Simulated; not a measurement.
# BeAs+ (triplet): the correlation ladder at distance As1–Be2 = 2.331 Å, cc-pVDZ

How much of the correlation energy of BeAs+ (triplet) does each wave-function method recover here?

The runs use an electronic-structure code, Gaussian basis; cc-pVDZ, core rule «outside noble gas», up to 15 orbitals frozen.

To be run: UHF; CCSD(T) on ROHF; CCSD(T) on UHF; BCCD(T) on ROHF; CISD; CCSDT(Q) on ROHF; CCSDT(Q) on UHF; CASSCF and MRCISD+Q, 4 electrons in 4 orbitals; CASSCF and NEVPT2, 4 electrons in 4 orbitals; Full CI.

52 further runs of the same task are left out: 25 for a known fault of the program, 2 for a mislabelled method, 20 that didn't finish, 5 set aside as unsound or not needed.

## Step 1: The geometry

The geometry derives from a PBE0/def2-TZVP stationary point (not a proven minimum). One bond is set to the value named and the two fragments are kept rigid. No spin-orbit coupling is included. The filled d shell of As may be among the frozen orbitals whatever the setting's name suggests; the logs give the count.

2 atoms, charge 1, spin multiplicity 3.

Atoms are counted from 1 here; the program's logs count them from 0.

Bond lengths: As1–Be2 2.331 Å.

In the tables R marks a restricted open-shell determinant and U an unrestricted one; 'pair' is the active space of 4 electrons in 4 orbitals; energies count from the table's Hartree-Fock row.

## Step 2: UHF

in.yaml

```yaml
crystal:
  periodic: [false, false, false]
  atoms:
    - {symbol: As, position_ang: [0.000000, 0.000000, 0.000000]}
    - {symbol: Be, position_ang: [0.000000, 0.000000, 2.331000]}
basis:
  gaussian: {orbitals: cc-pVDZ}
total_charge: 1
magnetization: {spin_polarized: true, initial_magnetization: 2}
hamiltonian: {xc: hf}
output: {orbitals: {seedname: orbitals}}
```

Run with:

```bash
$ dft run in.yaml --threads 1 --pin off --events-out ev --progress --plain --max-ram 2393MiB
```

Standard output:

```text
Functional definition: HF
  name "HF"
  cite "Fock, Z. Phys. 61, 126 (1930) doi:10.1007/BF01340294"
  parent pbe
  exchange = exact_x
  correlation = 0
459 factors; integrals over basis functions are off by at most 8.0e-4 eV
mean field evaluation 1: about -61183.7550 eV, gradient 8.3e0 eV
mean field evaluation 2: about -61183.7699 eV, gradient 8.3e0 eV
mean field evaluation 4: about -61184.4076 eV, gradient 8.1e-1 eV
mean field evaluation 8: about -61184.4398 eV, gradient 3.8e-1 eV
mean field evaluation 16: about -61184.5792 eV, gradient 6.1e-3 eV
mean field evaluation 32: about -61184.3939 eV, gradient 2.7e-1 eV
mean field evaluation 64: about -61174.3524 eV, gradient 1.0e1 eV
mean field evaluation 96: about -61184.3624 eV, gradient 5.8e-1 eV
mean field -61184.57919006 eV, -2248.4918128373 hartree, gradient 1.1e-5 eV, S^2 2.441881; 1 other end points of the search recorded, 0 dependent functions left out
reference -61184.57919006 eV, -2248.4918128373 hartree; 19, 17 occupied and 22, 24 virtual orbitals, 459 factors
Total energy: -61184.57919006 eV, -2248.4918128373 hartree
```

It took 1.3 s on 1 thread of Arm Neoverse V2, shared host.

From the report: ⟨S²⟩ of the determinant 2.442 (pure triplet: 2.00).

## Step 3: CCSD(T) on ROHF

in.yaml

```yaml
crystal:
  periodic: [false, false, false]
  atoms:
    - {symbol: As, position_ang: [0.000000, 0.000000, 0.000000]}
    - {symbol: Be, position_ang: [0.000000, 0.000000, 2.331000]}
basis:
  gaussian: {orbitals: cc-pVDZ}
total_charge: 1
magnetization: {spin_polarized: false, initial_magnetization: 2}
correlation: {method: ccsd_t, electrons: outside_noble_gas}
```

Same command.

Standard output, shortened:

```text
Functional definition: HF
  name "HF"
  cite "Fock, Z. Phys. 61, 126 (1930) doi:10.1007/BF01340294"
  parent pbe
[...]
459 factors; integrals over basis functions are off by at most 8.0e-4 eV
[...]
mean field -61184.29164828 eV, -2248.4812458718 hartree, gradient 2.6e-6 eV, S^2 2.000000; 4 other end points of the search recorded, 0 dependent functions left out
[...]
determinant -61184.29164828 eV, -2248.4812458718 hartree, with singles and doubles -61187.30321511 eV, -2248.5919189116 hartree
determinant -61183.16316654 eV, -2248.4397749327 hartree, with singles and doubles -61185.76647511 eV, -2248.5354447582 hartree
determinant -61181.40212608 eV, -2248.3750578897 hartree, with singles and doubles -61184.50764778 eV, -2248.4891837072 hartree
determinant -61181.19372389 eV, -2248.3673992504 hartree, with singles and doubles -61183.82143953 eV, -2248.4639660189 hartree
15 core orbitals not correlated: weight in the atoms' cores, before any rotation towards them, 1.000 or more for the frozen orbitals, at most 0.000 for the correlated occupied ones
reference -61184.29164828 eV, -2248.4812458718 hartree; 4, 2 occupied and 22, 24 virtual orbitals, 459 factors
second order -2.31153502 eV of doubles, -0.07242780 eV of singles
cycle   1  -3.01201705 eV  change   -4.5e-4 eV  update   2.0e-3
[...]
cycle  10  -3.01336822 eV  change   -1.3e-6 eV  update   3.6e-6
perturbative correction -0.11724353 eV, -0.0043086201 hartree
Total energy: -61187.42226003 eV, -2248.5962937316 hartree
```

It took 2.3 s on 1 thread of Arm Neoverse V2, shared host.

From the report: correlation -3.1306 eV; T1 0.044; largest double amplitude 0.14.

## Step 4: CCSD(T) on UHF

Edit in.yaml of step 3 so:

```diff
@@ -8,3 +8,3 @@
 total_charge: 1
-magnetization: {spin_polarized: false, initial_magnetization: 2}
+magnetization: {spin_polarized: true, initial_magnetization: 2}
 correlation: {method: ccsd_t, electrons: outside_noble_gas}
```

The command is unchanged.

Standard output, shortened:

```text
Functional definition: HF
  name "HF"
  cite "Fock, Z. Phys. 61, 126 (1930) doi:10.1007/BF01340294"
  parent pbe
[...]
459 factors; integrals over basis functions are off by at most 8.0e-4 eV
[...]
mean field -61184.57919006 eV, -2248.4918128373 hartree, gradient 2.4e-6 eV, S^2 2.441881; 14 other end points of the search recorded, 0 dependent functions left out
determinant -61184.57919006 eV, -2248.4918128373 hartree, with singles and doubles -61187.31386342 eV, -2248.5923102299 hartree
determinant -61183.27489468 eV, -2248.4438808663 hartree, with singles and doubles -61185.77481005 eV, -2248.5357510616 hartree
determinant -61182.72351997 eV, -2248.4236182194 hartree, with singles and doubles -61184.93264929 eV, -2248.5048022245 hartree
determinant -61181.90297010 eV, -2248.3934635679 hartree, with singles and doubles -61184.88683589 eV, -2248.5031186131 hartree
determinant -61181.59026108 eV, -2248.3819717232 hartree, with singles and doubles -61184.49890245 eV, -2248.4888623221 hartree
determinant -61181.50164685 eV, -2248.3787152104 hartree, with singles and doubles -61184.40245043 eV, -2248.4853177757 hartree
determinant -61181.32837774 eV, -2248.3723476880 hartree, with singles and doubles -61183.82886628 eV, -2248.4642389469 hartree
15 core orbitals not correlated: weight in the atoms' cores, before any rotation towards them, 1.000 or more for the frozen orbitals, at most 0.000 for the correlated occupied ones
reference -61184.57919006 eV, -2248.4918128373 hartree; 4, 2 occupied and 22, 24 virtual orbitals, 459 factors
second order -1.99573471 eV of doubles, -0.00000000 eV of singles
cycle   1  -2.73666722 eV  change   -2.0e-3 eV  update   4.0e-3
[...]
cycle  11  -2.74531613 eV  change   -4.7e-6 eV  update   4.2e-6
perturbative correction -0.09892507 eV, -0.0036354293 hartree
Total energy: -61187.42343126 eV, -2248.5963367736 hartree
```

It took 7.5 s on 1 thread of Arm Neoverse V2, shared host.

From the report: ⟨S²⟩ of the determinant 2.442 (pure triplet: 2.00); correlation -2.8442 eV; T1 0.085; largest double amplitude 0.15.

## Step 5: BCCD(T) on ROHF

Edit in.yaml of step 4 so:

```diff
@@ -8,3 +8,3 @@
 total_charge: 1
-magnetization: {spin_polarized: true, initial_magnetization: 2}
-correlation: {method: ccsd_t, electrons: outside_noble_gas}
+magnetization: {spin_polarized: false, initial_magnetization: 2}
+correlation: {method: bccd_t, electrons: outside_noble_gas}
```

Same command.

Standard output, shortened:

```text
Functional definition: HF
  name "HF"
  cite "Fock, Z. Phys. 61, 126 (1930) doi:10.1007/BF01340294"
  parent pbe
[...]
459 factors; integrals over basis functions are off by at most 8.0e-4 eV
[...]
mean field -61184.29164828 eV, -2248.4812458718 hartree, gradient 2.6e-6 eV, S^2 2.000000; 4 other end points of the search recorded, 0 dependent functions left out
[...]
determinant -61184.29164828 eV, -2248.4812458718 hartree, with singles and doubles -61187.30321511 eV, -2248.5919189116 hartree
determinant -61183.16316654 eV, -2248.4397749327 hartree, with singles and doubles -61185.76647511 eV, -2248.5354447582 hartree
determinant -61181.40212608 eV, -2248.3750578897 hartree, with singles and doubles -61184.50764778 eV, -2248.4891837072 hartree
determinant -61181.19372389 eV, -2248.3673992504 hartree, with singles and doubles -61183.82143953 eV, -2248.4639660189 hartree
15 core orbitals not correlated: weight in the atoms' cores, before any rotation towards them, 1.000 or more for the frozen orbitals, at most 0.000 for the correlated occupied ones
reference -61184.29164828 eV, -2248.4812458718 hartree; 4, 2 occupied and 22, 24 virtual orbitals, 459 factors
second order -2.31153502 eV of doubles, -0.07242780 eV of singles
cycle   1  -3.01432719 eV  change   -2.8e-3 eV  update   1.7e-2
[...]
cycle  13  -3.01125697 eV  change    2.3e-6 eV  update   5.8e-6
perturbative correction -0.11638907 eV, -0.0042772195 hartree
Total energy: -61187.41929432 eV, -2248.5961847440 hartree
```

It took 2.4 s on 1 thread of Arm Neoverse V2, shared host.

From the report: correlation -3.1276 eV; largest double amplitude 0.14.

## Step 6: CISD

Edit in.yaml of step 5 so:

```diff
@@ -9,2 +9,2 @@
 magnetization: {spin_polarized: false, initial_magnetization: 2}
-correlation: {method: bccd_t, electrons: outside_noble_gas}
+correlation: {active_space: {ras: {orbitals: [2, 2, 22], electrons: 6, max_holes: 2, max_particles: 2}, fixed_orbitals: true}}
```

Launched as before.

Standard output:

```text
Functional definition: HF
  name "HF"
  cite "Fock, Z. Phys. 61, 126 (1930) doi:10.1007/BF01340294"
  parent pbe
  exchange = exact_x
  correlation = 0
459 factors; integrals over basis functions are off by at most 8.0e-4 eV
mean field evaluation 1: about -61183.8619 eV, gradient 9.4e0 eV
mean field evaluation 2: about -61183.8763 eV, gradient 9.5e0 eV
mean field evaluation 4: about -61184.2835 eV, gradient 1.1e0 eV
mean field evaluation 8: about -61184.2916 eV, gradient 1.0e-3 eV
mean field evaluation 16: about -61183.1671 eV, gradient 6.1e-2 eV
mean field -61184.29164828 eV, -2248.4812458718 hartree, gradient 2.6e-6 eV, S^2 2.000000; 2 other end points of the search recorded, 0 dependent functions left out
reference -61184.29164828 eV, -2248.4812458718 hartree; 19, 17 occupied and 22, 24 virtual orbitals, 459 factors
state -61187.20250750 eV, -2248.5882179753 hartree
Total energy: -61187.20250750 eV, -2248.5882179753 hartree
```

It took 0.93 s on 1 thread of Arm Neoverse V2, shared host.

From the report: 5,020 determinants.

## Step 7: CCSDT(Q) on ROHF

Edit in.yaml of step 6 so:

```diff
@@ -9,2 +9,2 @@
 magnetization: {spin_polarized: false, initial_magnetization: 2}
-correlation: {active_space: {ras: {orbitals: [2, 2, 22], electrons: 6, max_holes: 2, max_particles: 2}, fixed_orbitals: true}}
+correlation: {method: ccsdt_q, electrons: outside_noble_gas}
```

Launched as before.

Standard output, shortened:

```text
Functional definition: HF
  name "HF"
  cite "Fock, Z. Phys. 61, 126 (1930) doi:10.1007/BF01340294"
  parent pbe
[...]
763 factors; integrals over basis functions are off by at most 2.1e-7 eV
[...]
mean field -61184.29165685 eV, -2248.4812461867 hartree, gradient 2.1e-6 eV, S^2 2.000000; 4 other end points of the search recorded, 0 dependent functions left out
[...]
determinant -61184.29165685 eV, -2248.4812461867 hartree, with singles and doubles -61187.30324321 eV, -2248.5919199441 hartree
determinant -61183.16320888 eV, -2248.4397764889 hartree, with singles and doubles -61185.76652795 eV, -2248.5354467000 hartree
determinant -61181.40215885 eV, -2248.3750590938 hartree, with singles and doubles -61184.50769337 eV, -2248.4891853823 hartree
determinant -61181.19376496 eV, -2248.3674007598 hartree, with singles and doubles -61183.82147917 eV, -2248.4639674756 hartree
15 core orbitals not correlated: weight in the atoms' cores, before any rotation towards them, 1.000 or more for the frozen orbitals, at most 0.000 for the correlated occupied ones
reference -61184.29165685 eV, -2248.4812461867 hartree; 4, 2 occupied and 22, 24 virtual orbitals, 763 factors
second order -2.31156123 eV of doubles, -0.07242738 eV of singles
cycle   1  -2.80187772 eV  change   -4.2e-1 eV  update   8.0e-2
[...]
cycle  23  -3.16332424 eV  change   -3.3e-7 eV  update   3.9e-7
perturbative correction -0.00741216 eV, -0.0002723917 hartree
Total energy: -61187.46239325 eV, -2248.5977686002 hartree
```

Wall time 5.5 s (1 thread of Arm Neoverse V2, shared host).

From the report: correlation -3.1707 eV; T1 0.045; largest double amplitude 0.16.

(Part 1 of 2 ends here.)
